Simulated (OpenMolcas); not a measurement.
# Pd³⁺ among point charges: CASSCF and CASPT2 levels and susceptibility, part 2 of 2

How does a field of 6 point charges split the states of Pd³⁺, and what χT follows?

OpenMolcas 26.06; ANO-RCC-VDZP, DKH2, active space 7 electrons in 5 orbitals (4d), orbitals: per spin and parity. Surroundings: 6 point charges of -0.85 e arranged as an octahedron (Oh), 1.79 Å from the ion.

## (6) CASPT2: IPEA 0.25, imaginary shift 0.1 (closed shells correlated: 4s 4p)

File a.inp:

```
>>> COPY JOB001 $Project.JobIph
&CASPT2
Multistate=10 1 2 3 4 5 6 7 8 9 10
NoMult
Frozen=8 6
IPEA=0.25
Imaginary=0.1
MaxIter=60
WThr=0.0 0.3 0.05
PrWF=0.5
NoMix
>>> COPY JOB002 $Project.JobIph
&CASPT2
Multistate=40 1 2 3 4 5 6 7 8 9 10 11 12 13 14 15 16 17 18 19 20 21 22
23 24 25 26 27 28 29 30 31 32 33 34 35 36 37 38 39 40
NoMult
Frozen=8 6
IPEA=0.25
Imaginary=0.1
MaxIter=60
WThr=0.0 0.3 0.05
PrWF=0.5
NoMix
```

The program printed:

```text
Orbital specifications:
      -----------------------

      Symmetry species                           1   2
                                                ag  au
      Frozen orbitals                            8   6
      Inactive orbitals                          1   3
      Active orbitals                            5   0
      Secondary orbitals                         7  13
      Deleted orbitals                           0   0
      Number of basis functions                 21  22
Type of calculation                        SS-CASPT2
      Fock operator                              state-specific
      IPEA shift                                 0.25
      Real shift                                 0.00
      Imaginary shift                            0.10
      The input orbitals will be transformed to quasi-canonical
Reference energy:       -5044.4067810616
      E2 (Non-variational):      -0.2933149442
      Shift correction:          -0.0001310609
      E2 (Variational):          -0.2934460051
      Total energy:           -5044.7002270667
      Residual norm:              0.0000000497
      Reference weight:           0.94461
      Contributions to the CASPT2 correlation energy
      Active & Virtual Only:         -0.1217407143
      One Inactive Excited:          -0.1235182980
      Two Inactive Excited:          -0.0480559320
Reference energy:       -5044.4067810616
      E2 (Non-variational):      -0.2933879065
      Shift correction:          -0.0001313026
      E2 (Variational):          -0.2935192090
      Total energy:           -5044.7003002706
      Residual norm:              0.0000000505
      Reference weight:           0.94457
      Contributions to the CASPT2 correlation energy
      Active & Virtual Only:         -0.1218069979
      One Inactive Excited:          -0.1235290718
      Two Inactive Excited:          -0.0480518368
::    CASPT2 Root  1     Total energy:  -5044.70022707
::    CASPT2 Root  2     Total energy:  -5044.70030027
::    CASPT2 Root  3     Total energy:  -5044.70044479
::    CASPT2 Root  4     Total energy:  -5044.67860189
::    CASPT2 Root  5     Total energy:  -5044.67920700
::    CASPT2 Root  6     Total energy:  -5044.67814541
::    CASPT2 Root  7     Total energy:  -5044.64919558
::    CASPT2 Root  8     Total energy:  -5044.62287699
::    CASPT2 Root  9     Total energy:  -5044.62288169
::    CASPT2 Root 10     Total energy:  -5044.62287185
Orbital specifications:
      -----------------------

      Symmetry species                           1   2
                                                ag  au
      Frozen orbitals                            8   6
      Inactive orbitals                          1   3
      Active orbitals                            5   0
      Secondary orbitals                         7  13
      Deleted orbitals                           0   0
      Number of basis functions                 21  22
Type of calculation                        SS-CASPT2
      Fock operator                              state-specific
      IPEA shift                                 0.25
      Real shift                                 0.00
      Imaginary shift                            0.10
      The input orbitals will be transformed to quasi-canonical
Reference energy:       -5044.3447429584
      E2 (Non-variational):      -0.2969294944
      Shift correction:          -0.0001284346
      E2 (Variational):          -0.2970579291
      Total energy:           -5044.6418008874
      Residual norm:              0.0000003768
      Reference weight:           0.94460
      Contributions to the CASPT2 correlation energy
      Active & Virtual Only:         -0.1225338519
      One Inactive Excited:          -0.1248843246
      Two Inactive Excited:          -0.0495113179
Reference energy:       -5044.3447429584
      E2 (Non-variational):      -0.2968855306
      Shift correction:          -0.0001283323
      E2 (Variational):          -0.2970138629
      Total energy:           -5044.6417568213
      Residual norm:              0.0000003814
      Reference weight:           0.94462
      Contributions to the CASPT2 correlation energy
      Active & Virtual Only:         -0.1225315585
      One Inactive Excited:          -0.1248433981
      Two Inactive Excited:          -0.0495105740
::    CASPT2 Root  1     Total energy:  -5044.64180089
::    CASPT2 Root  2     Total energy:  -5044.64175682
::    CASPT2 Root  3     Total energy:  -5044.62784192
::    CASPT2 Root  4     Total energy:  -5044.62781916
::    CASPT2 Root  5     Total energy:  -5044.62784003
::    CASPT2 Root  6     Total energy:  -5044.62650639
::    CASPT2 Root  7     Total energy:  -5044.62647184
::    CASPT2 Root  8     Total energy:  -5044.62661781
::    CASPT2 Root  9     Total energy:  -5044.61424043
::    CASPT2 Root 10     Total energy:  -5044.61377278
::    CASPT2 Root 11     Total energy:  -5044.61368720
::    CASPT2 Root 12     Total energy:  -5044.61384873
::    CASPT2 Root 13     Total energy:  -5044.59789726
::    CASPT2 Root 14     Total energy:  -5044.59767439
::    CASPT2 Root 15     Total energy:  -5044.59764516
::    CASPT2 Root 16     Total energy:  -5044.59526045
::    CASPT2 Root 17     Total energy:  -5044.59453244
::    CASPT2 Root 18     Total energy:  -5044.59530815
::    CASPT2 Root 19     Total energy:  -5044.58900813
::    CASPT2 Root 20     Total energy:  -5044.58863265
::    CASPT2 Root 21     Total energy:  -5044.58000317
::    CASPT2 Root 22     Total energy:  -5044.58019927
::    CASPT2 Root 23     Total energy:  -5044.57988467
::    CASPT2 Root 24     Total energy:  -5044.57541444
::    CASPT2 Root 25     Total energy:  -5044.57541611
::    CASPT2 Root 26     Total energy:  -5044.57541954
::    CASPT2 Root 27     Total energy:  -5044.57695782
::    CASPT2 Root 28     Total energy:  -5044.57665328
::    CASPT2 Root 29     Total energy:  -5044.54082317
::    CASPT2 Root 30     Total energy:  -5044.54061080
```

Time for this run: 7.7 s (1 thread, shared host).

SS-CASPT2: lowest energy less the reference's lowest, -0.2935 hartree; reference weights 0.938 to 0.946.

States without spin-orbit coupling:

```tsv
state	degeneracy	E (cm-1)	free-ion L (%)
4T1	3	0	F (98)
4T2	3	4757	F (100)
4A2	1	11221	F (100)
2E	2	12849	G (59)
2T1	3	15910	G (71)
2T2	3	16195	G (86)
4T1	3	16998	P (98)
2A1	1	18893	G (100)
2T1	3	18997	P (68)
2T2	3	22515	H (71)
2T1	3	23109	H (79)
2E	2	24472	H (67)
2T2	3	26402	D (73)
2E	2	27109	D (58)
2T1	3	27414	H (62)
2T2	3	35048	F (97)
2T1	3	35825	F (94)
2A2	1	36324	F (100)
2E	2	54411	D (100)
2T2	3	54570	D (97)
```

With spin-orbit coupling:

```csv
E (cm-1),Degeneracy,Label,2S+1,g
0,2,Γ6,4,4.83 4.83 4.83
820,4,Γ8,4,
2280,4,Γ8,4,
3520,2,Γ7,4,0.01 0.01 0.01
6820,4,Γ8,4,
6920,2,Γ6,4,2.85 2.85 2.85
7720,4,Γ8,4,
8000,2,Γ7,4,1.92 1.92 1.92
14010,4,Γ8,4,
14800,4,Γ8,2,
16960,4,Γ8,2,
17590,4,Γ8,2,
18230,2,Γ7,4,2.38 2.38 2.38
18550,4,Γ8,4,
18830,2,Γ6,2,0.84 0.84 0.84
19630,4,Γ8,2,
19920,2,Γ6,4,1.56 1.56 1.56
20070,2,Γ7,2,1.23 1.23 1.23
20970,2,Γ6,2,0.95 0.95 0.95
22750,4,Γ8,2,
24440,2,Γ6,2,1.86 1.86 1.86
24620,2,Γ7,2,2.56 2.56 2.56
25160,4,Γ8,2,
25400,2,Γ6,2,2.86 2.86 2.86
```

Powder χT (cm³ K/mol): 2.20 at 2 K, 2.21 at 5 K, 2.24 at 10 K, 2.29 at 20 K, 2.44 at 50 K, 2.69 at 100 K, 2.93 at 150 K, 3.17 at 200 K, 3.39 at 250 K, 3.59 at 300 K.

A ligand-field fit to the states below 45000 cm-1 gives 10Dq = 5496 cm-1, B = 847 cm-1 and C = 3725 cm-1 (C/B = 4.40), with a deviation of 395 cm-1.

## (7) The methods side by side

A. CASSCF
B. SS-CASPT2, IPEA 0.25, imaginary shift 0.1 (closed shells correlated: 4s 4p)

```tsv
method	ground state	first state of that spin (cm-1)	first gap with spin-orbit (cm-1)	χT at 300 K
A	4T1	4T2 4776	820.8	3.59
B	4T1	4T2 4757	818.7	3.59
```

## (8) Summary of results

This closing draws on all 2 parts.

```
                                            quantity                                                                        value
                                              method  SS-CASPT2, IPEA 0.25, imaginary shift 0.1 (closed shells correlated: 4s 4p)
                              spin-free ground state                                              4T1, 3-fold in its orbital part
first state of the same spin within the active space                                                             4T2 at 4760 cm⁻¹
                                        lowest level                                              2-fold Γ6, g = 4.83, 4.83, 4.83
                                          next level                                                                   818.7 cm⁻¹
                                         χT at 300 K                                                               3.59 cm³ K/mol
                           effective moment at 300 K                                                                      5.36 μB
```

Cost by method:

```tsv
method	time of its own steps	time with the reference
A. CASSCF	20 s	20 s
B. SS-CASPT2, IPEA 0.25, imaginary shift 0.1, +4s 4p	7.7 s	28 s
```

Times are of one thread on a shared host.

What this shows: The spin-free ground state (4T1) comes to 98 % from free-ion F terms and keeps the highest spin of the shell. χT at 300 K is 3.59, against 1.88 cm³ K/mol for the spin alone, so orbital moment adds to it. An active space of the d shell alone favours high spin; real ions in strong fields can be low spin. A ligand-field fit to the states below 45000 cm-1 gives 10Dq = 5496 cm-1, B = 847 cm-1 and C = 3725 cm-1 (C/B = 4.40), with a deviation of 395 cm-1. CASPT2 does not keep the components of a term degenerate, and the means are used. The field of point charges can differ much from that of real complexes. With metal d orbitals alone active, the gaps between spin states are rough; where two lie within a few thousand cm-1, their order is open. This is an electrostatic model: the charges have no orbitals.

Of two timed runs behind this, the shorter took 7.7 s of wall time and the longer 20 s, on one thread (processor not recorded).
